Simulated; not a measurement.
# TiZn: antiphase boundaries, part 2 of 3

This session works out the energy of an antiphase boundary, starting from TiZn.

DFT PBE, scalar-relativistic, plane waves, PAW. Earlier steps stand in the parts before.

## (6) The output, continued: antiphase boundary on (1 1 0), species swapped

The log, continued:

```text
SCF iter   3: F=—  HF=-46552.082654 eV  |F-HF|=—  |Δ(HF+E_count)|=   1.54e-4  Δρ=3.10e-5  dr2=1.32e-7  ethr=1.18e-9  ⟨swp⟩=2.0  Hψ=9911  notcnv=0
SCF iter   4: F=—  HF=-46552.082660 eV  |F-HF|=—  |Δ(HF+E_count)|=   5.76e-6  Δρ=3.19e-6  dr2=1.06e-8  ethr=6.87e-11  ⟨swp⟩=2.0  Hψ=10797  notcnv=0
SCF iter   5: F=—  HF=-46552.082660 eV  |F-HF|=—  |Δ(HF+E_count)|=   4.79e-8  Δρ=1.16e-6  dr2=9.29e-10  ethr=5.53e-12  ⟨swp⟩=2.0  Hψ=10484  notcnv=0
SCF iter   6: F=—  HF=-46552.082660 eV  |F-HF|=—  |Δ(HF+E_count)|=   3.99e-9  Δρ=8.24e-7  dr2=9.91e-10  ethr=1.00e-12  ⟨swp⟩=6.2  Hψ=35083  notcnv=0
SCF iter   7: F=-46552.082660 eV  HF=-46552.082660 eV  |F-HF|=0.00e0  |Δ(HF+E_count)|=  3.64e-10  Δρ=1.43e-7  dr2=4.59e-11  ethr=1.00e-12  ⟨swp⟩=5.0  Hψ=34335  notcnv=0
SCF 6 converged in 7 iterations: F = -46552.082660 eV  dr2 = 4.59e-11
relax step   6: F+E_penalty+E_count = -46552.08266021 eV  Δ(F+E_penalty+E_count) = -1.332e-3 eV  max|allowed force component| = 6.091e-3 eV/Å  Δτ_max = 0.0000 Å  P = -0.713 GPa  Ω = 252.579 Å³  fix = [a, b, alpha, beta, gamma]  reactions: a -2.352, b +0.193 GPa  stress off target by 2.04e-2 GPa on what of the cell is left free  SCF on the basis re-selected at this cell (its energy is not comparable with the rows above)  (7 SCF iters)
basis re-selected at this cell: Δ(F+E_penalty+E_count) = -1.332e-3 eV, ΔP = +0.000 GPa vs the last step (what re-selecting the basis moved, of the pressure what is left beyond the Pulay correction that the steps carried, after the strain that the cell walked since its last selection, with what the two solves' SCF thresholds leave and, on support functions, any second-order correction that the steps lacked; it is no measure of the basis error at this ecutwfc). The dense FFT grid was sized anew with the basis: this SCF ran on 24×30×125 points, the steps before it on 24×30×120, so part of this shift can come from that change (see relax.cell in the input reference). This SCF's stress stands 2.04e-2 GPa from its target on what of the cell is left free (relax.cell.stress_tol is 1.00e-1 GPa) and its largest allowed force component is 6.09e-3 eV/Å (relax.f_tol is 2.00e-2 eV/Å): within both
SCF converged after 7 iterations
Free energy (F): -46552.082660 eV
Harris-Foulkes:  -46552.082660 eV  (|F-HF|=0.00e0)
Internal energy: -46552.013345 eV  (E = F + TS)
E sigma→0 (E₀):  -46552.048003 eV
Entropy (-TS):   -0.069315 eV (-4.332 meV/atom)
Fermi energy:    12.402219 eV
--- Per-component energies (eV) ---
  E_band       = -778.627641
  E_kinetic    = 3224.706396
  E_local      = -18501.567761  (includes V_loc(G=0)·N_el)
  E_nonlocal   = 4926.809042
  E_hartree    = 7717.057785
  E_xc         = -1888.451931
  E_vxc        = -1405.420982  (∫ρ·V_xc dr)
  E_paw        = -22954.109257  (= ΣΔE_a)
  E_vpaw       = -4457.267641  (= ΣTr[D̂ρ^β])
  E_aug_tail   = -0.001905  (compensation charges beyond the density's cutoff)
  E_ewald      = -19076.455716
  E_smearing   = -0.069315  (= −TS)
  E_closure    = -0.000000  (closes the sum)
  Σ components = -46552.082660   (vs F -46552.082660, Δ=0.00e0)
--- Forces (eV/Å), atoms counted from 1 ---
  atom   1  Ti     0.00000000     0.00000000     0.00609128
  atom   2  Ti     0.00000000    -0.00000000    -0.00609128
  atom   3  Zn    -0.00000000    -0.00000000    -0.00040480
  atom   4  Zn     0.00000000    -0.00000000    -0.00120376
  atom   5  Zn     0.00000000    -0.00000000    -0.00040480
  atom   6  Ti     0.00000000     0.00000000     0.00239983
  atom   7  Zn     0.00000000     0.00000000     0.00120376
  atom   8  Zn     0.00000000     0.00000000     0.00040480
  atom   9  Zn     0.00000000     0.00000000     0.00120376
  atom  10  Zn     0.00000000    -0.00000000    -0.00120376
  atom  11  Ti     0.00000000    -0.00000000    -0.00239983
  atom  12  Ti     0.00000000    -0.00000000    -0.00609128
  atom  13  Ti     0.00000000    -0.00000000    -0.00239983
  atom  14  Zn     0.00000000     0.00000000     0.00040480
  atom  15  Ti     0.00000000     0.00000000     0.00609128
  atom  16  Ti     0.00000000     0.00000000     0.00239983
  max |Σ_I F_I| component: 1.73e-18 eV/Å
--- Stress (GPa, compression-positive) ---
       -2.352042      -0.000000       0.000000
       -0.000000       0.192992       0.000000
        0.000000       0.000000       0.020373
  P = ⅓ Tr σ = -0.7129 GPa (-7.129 kbar)
--- Band table (eV; the first three rows and the last of 60) ---
  k-point 0: bands = ["-44.5229", "-44.5229", "-44.5137", "-44.5136", "-44.2994", "-44.2994", "-44.2469", "-44.2469", "-20.8638", "-20.8618", "-20.8211", "-20.8182", "-20.8014", "-20.7949", "-20.7509", "-20.7395", "-20.6740", "-20.6739", "-20.6644", "-20.6643", "-20.6299", "-20.6271", "-20.6167", "-20.6105", "-20.5819", "-20.5800", "-20.4684", "-20.4684", "-20.3713", "-20.3713", "-20.3430", "-20.3417", "4.0461", "4.4469", "4.5794", "5.0014", "5.0057", "5.1281", "5.1743", "5.1850", "5.1908", "5.2027", "5.2109", "5.2347", "5.2409", "5.2457", "5.2472", "5.2587", "5.3113", "5.3390", "5.3682", "5.4314", "5.4347", "5.4454", "5.4848", "5.4975", "5.5016", "5.5069", "5.5090", "5.5699", "5.5842", "5.5868", "5.5960", "5.6070", "5.6080", "5.6584", "5.6754", "5.6931", "5.6960", "5.7088", "5.7300", "5.8030", "5.8762", "5.9943", "5.9985", "6.0552", "6.4755", "7.8650", "8.3627", "9.1817", "10.9767", "11.0430", "11.5861", "11.6825", "11.6829", "11.7163", "11.8700", "11.8779", "11.8839", "11.9287", "11.9345", "12.0297", "12.0668", "12.0878", "12.0978", "12.1182", "12.1339", "12.4087", "12.7991", "13.2197", "13.4336", "13.4811", "13.7692", "13.8042", "13.8351", "13.8905", "13.9347", "14.0051", "14.0437", "14.0628", "14.1815", "14.1846", "14.1942", "14.3830", "14.4974", "14.6327"]
  k-point 1: bands = ["-44.5229", "-44.5229", "-44.5137", "-44.5137", "-44.2994", "-44.2994", "-44.2469", "-44.2469", "-20.8628", "-20.8628", "-20.8196", "-20.8196", "-20.7985", "-20.7985", "-20.7450", "-20.7450", "-20.6739", "-20.6739", "-20.6644", "-20.6644", "-20.6286", "-20.6286", "-20.6135", "-20.6135", "-20.5809", "-20.5809", "-20.4684", "-20.4684", "-20.3713", "-20.3713", "-20.3423", "-20.3423", "4.1653", "4.1653", "4.9483", "4.9483", "5.0155", "5.0155", "5.1917", "5.1917", "5.2032", "5.2032", "5.2138", "5.2138", "5.2439", "5.2439", "5.2454", "5.2454", "5.3338", "5.3338", "5.3702", "5.3702", "5.4393", "5.4393", "5.4960", "5.4960", "5.5033", "5.5033", "5.5391", "5.5391", "5.5777", "5.5777", "5.6075", "5.6075", "5.6554", "5.6554", "5.6670", "5.6670", "5.6946", "5.6946", "5.7687", "5.7687", "5.8504", "5.8504", "5.9964", "5.9964", "7.1507", "7.1507", "8.8979", "8.8979", "11.2072", "11.2072", "11.2867", "11.2867", "11.6827", "11.6827", "11.8808", "11.8808", "11.9510", "11.9510", "12.0310", "12.0310", "12.0758", "12.0758", "12.1276", "12.1276", "12.3437", "12.3437", "12.9768", "12.9768", "13.4563", "13.4563", "13.7930", "13.7930", "13.8190", "13.8190", "13.9569", "13.9569", "14.1194", "14.1194", "14.1216", "14.1216", "14.4430", "14.4430", "14.4612", "14.4612"]
  k-point 2: bands = ["-44.5225", "-44.5224", "-44.5140", "-44.5139", "-44.2994", "-44.2994", "-44.2470", "-44.2470", "-20.8645", "-20.8614", "-20.8297", "-20.8267", "-20.7953", "-20.7877", "-20.7541", "-20.7438", "-20.6736", "-20.6735", "-20.6648", "-20.6646", "-20.6280", "-20.6279", "-20.6147", "-20.6106", "-20.5804", "-20.5799", "-20.4686", "-20.4685", "-20.3714", "-20.3713", "-20.3423", "-20.3416", "4.1640", "4.5347", "4.6991", "5.0134", "5.0182", "5.1475", "5.1954", "5.2020", "5.2021", "5.2158", "5.2226", "5.2424", "5.2480", "5.2572", "5.2594", "5.2653", "5.3138", "5.3674", "5.4140", "5.4293", "5.4479", "5.4568", "5.4871", "5.4950", "5.5083", "5.5135", "5.5143", "5.5820", "5.5895", "5.5935", "5.6045", "5.6071", "5.6164", "5.6581", "5.6772", "5.6960", "5.7014", "5.7026", "5.7156", "5.7801", "5.8561", "5.9940", "5.9981", "6.1268", "6.6078", "7.8814", "8.4670", "9.0681", "10.4130", "10.4229", "11.1702", "11.1776", "11.1793", "11.4977", "11.7519", "11.8247", "11.8843", "12.0533", "12.0595", "12.1533", "12.1699", "12.2596", "12.2609", "12.3110", "12.4167", "12.4643", "12.9719", "13.2773", "13.3953", "13.4345", "13.6860", "13.7442", "13.7902", "13.8656", "13.8768", "13.8798", "14.0429", "14.0790", "14.1299", "14.1598", "14.1914", "14.3722", "14.4649", "14.4799"]
  k-point 59: bands = ["-44.5019", "-44.5019", "-44.5019", "-44.5019", "-44.2579", "-44.2579", "-44.2579", "-44.2579", "-20.8390", "-20.8390", "-20.8390", "-20.8390", "-20.8363", "-20.8363", "-20.8363", "-20.8363", "-20.7532", "-20.7532", "-20.7532", "-20.7532", "-20.6485", "-20.6485", "-20.6485", "-20.6485", "-20.5803", "-20.5803", "-20.5803", "-20.5803", "-20.3981", "-20.3981", "-20.3981", "-20.3981", "5.0968", "5.0968", "5.0968", "5.0968", "5.1714", "5.1714", "5.1714", "5.1714", "5.2387", "5.2387", "5.2387", "5.2387", "5.3413", "5.3413", "5.3413", "5.3413", "5.4161", "5.4161", "5.4161", "5.4161", "5.4447", "5.4447", "5.4447", "5.4447", "5.6296", "5.6296", "5.6296", "5.6296", "5.6759", "5.6759", "5.6759", "5.6759", "5.7750", "5.7750", "5.7750", "5.7750", "5.8311", "5.8311", "5.8311", "5.8311", "8.6668", "8.6668", "8.6668", "8.6668", "8.7809", "8.7809", "8.7809", "8.7809", "10.5722", "10.5722", "10.5722", "10.5722", "11.2946", "11.2946", "11.2946", "11.2946", "11.6991", "11.6991", "11.6991", "11.6991", "11.9084", "11.9084", "11.9084", "11.9084", "12.6996", "12.6996", "12.6996", "12.6996", "12.9703", "12.9703", "12.9703", "12.9703", "13.8226", "13.8226", "13.8226", "13.8226", "14.1481", "14.1481", "14.1481", "14.1481", "14.2760", "14.2760", "14.2760", "14.2760"]
--- Relaxed structure (5 steps of the walk, 4 accepted, 1 SCFs on fresh bases) ---
  F+E_penalty+E_count = -46552.08266021 eV   max|allowed force component| = 6.091e-3 eV/Å   (the final SCF, on the basis selected at the relaxed cell)
  cell:  # Å, volume = 252.5794 Å³
    - [3.1453936312, 1.1881285221250637e-128, 0.0]
    - [1.6802674698523435e-128, 4.4482583323, 0.0]
    - [0.0, 0.0, 18.052317863474144]
  atoms:
    - { symbol: Ti, position: [0.5, 0.49999999999999994, 0.25455412288487766] }
    - { symbol: Ti, position: [0.5, -4.1605009594343726e-35, 0.1204458771151224] }
    - { symbol: Zn, position: [-1.2437378777434884e-35, 1.6912605526155987e-36, -0.007104674580647282] }
    - { symbol: Zn, position: [2.870164333254204e-36, 0.49999999999999994, 0.13197386760752616] }
    - { symbol: Zn, position: [0.5, 0.49999999999999994, 0.4928953254193527] }
    - { symbol: Ti, position: [0.5, 0.9999999999999999, 0.37213167597333224] }
    - { symbol: Zn, position: [-4.78360722209034e-36, 0.9999999999999999, 0.24302613239247392] }
    - { symbol: Zn, position: [-4.78360722209034e-36, 0.49999999999999994, 0.3821046745806473] }
    - { symbol: Zn, position: [0.5, 0.49999999999999994, 0.7430261323924738] }
    - { symbol: Zn, position: [0.5, 4.4987530699574927e-35, 0.6319738676075263] }
    - { symbol: Ti, position: [2.870164333254204e-36, 0.9999999999999999, 0.5028683240266679] }
    - { symbol: Ti, position: [2.870164333254204e-36, 0.49999999999999994, 0.6204458771151226] }
    - { symbol: Ti, position: [0.5, 0.49999999999999994, 0.002868324026667828] }
    - { symbol: Zn, position: [0.5, 1.6912605526155987e-36, 0.8821046745806473] }
    - { symbol: Ti, position: [2.870164333254204e-36, 0.9999999999999999, 0.7545541228848776] }
    - { symbol: Ti, position: [2.870164333254204e-36, 0.49999999999999994, 0.8721316759733322] }
--- Löwdin populations: 16 sites ---
  site symbol       q [e]
     0     Ti     12.2591
     1     Ti     12.2591
     2     Zn     11.1341
     3     Zn     11.1132
     4     Zn     11.1341
     5     Ti     12.1918
     6     Zn     11.1132
     7     Zn     11.1341
     8     Zn     11.1132
     9     Zn     11.1132
    10     Ti     12.1918
    11     Ti     12.2591
    12     Ti     12.1918
    13     Zn     11.1341
    14     Ti     12.2591
    15     Ti     12.1918
  spilling = 0.027120 (of n_electrons = 192.000000)
```

It took 8.9 min on 2 threads of Arm Neoverse V1, shared host; peak memory 1.5 GiB.

Relaxation path:

```csv
step,energy from step 1 (eV/cell),largest force component (eV/Å),pressure (GPa),volume (Å³)
1,0.0000,0.6661,1.34,248.95
2,-0.2193,0.2623,-0.83,253.17
3x,-0.1959,0.6230,0.23,250.66
4,-0.2781,0.0532,-0.62,252.38
5,-0.2815,0.0061,-0.71,252.58
6,-0.2828,0.0061,-0.71,252.58
```

Step 1 is the start. Step 6 repeats the geometry before on a plane-wave basis chosen anew for that cell, so the energy can jump there without any move; the table keeps such jumps. 1 step was tried and not accepted (marked x).

| input's cell | before | after | change |
| --- | --- | --- | --- |
| a (Å) | 3.145 | 3.145 | -0.0 % |
| b (Å) | 4.448 | 4.448 | -0.0 % |
| c (Å) | 17.793 | 18.052 | +1.5 % |
| volume (Å³/atom) | 15.56 | 15.79 | +1.5 % |

The largest move, 0.13 Å, apart from the change of the cell, is shared by several atoms, Zn14 among them.

Site by site:

```csv
atom,Löwdin electrons
Ti1,12.26
Ti2,12.26
Zn3,11.13
Zn4,11.11
Zn5,11.13
Ti6,12.19
Zn7,11.11
Zn8,11.13
Zn9,11.11
Zn10,11.11
Ti11,12.19
Ti12,12.26
Ti13,12.19
Zn14,11.13
Ti15,12.26
Ti16,12.19
```

The Löwdin counts miss 5.21 of the 192 electrons, which the atomic orbitals do not span, so they are no charges.

Density in a lattice plane of the grid's cell (edges 3.15 and 18.05 Å, at 0.000 of the third edge), which holds Ti and Zn.

Ten even steps from ' ' (0.14 e/Å³) to '@' (37.97 e/Å³):
```
            
      ==    
            
            
::..      ..
            
      ==    
            
            
::..      ..
            
      ..    
      ..    
            
@@          
            
      ..    
      ..    
            
@@..      ..
```
Columns run along the first of these edges and rows up along the second, over one cell in 6 and 20 even steps from the bottom left corner. Atoms in the plane (fractional): Ti at (0.50, 0.12), Zn at (1.00, 0.99), Ti at (0.50, 0.37), Zn at (1.00, 0.24), Zn at (0.50, 0.63), Ti at (0.00, 0.50), Zn at (0.50, 0.88), Ti at (0.00, 0.75).

ELF in the same plane.

Ten even steps from '0' (0.00) to '9' (0.65):
```
234343
531013
742124
522522
093539
214541
641014
642124
522522
092629
325752
937873
319791
344244
003730
234443
626962
528682
443334
003630
```
Columns run along the first of these edges and rows up along the second, over one cell in 6 and 20 even steps from the bottom left corner. Atoms in the plane (fractional): Ti at (0.50, 0.12), Zn at (1.00, 0.99), Ti at (0.50, 0.37), Zn at (1.00, 0.24), Zn at (0.50, 0.63), Ti at (0.00, 0.50), Zn at (0.50, 0.88), Ti at (0.00, 0.75).

Both are smooth fields of the valence electrons: close to the nuclei they are not physical.

The highest ELF values outside the cores: 0.69 between the atoms, 1.7 Å from Ti; 0.48 on the Zn–Zn line, 1.6 Å from Zn.

(Continued in part 3 of 3.)
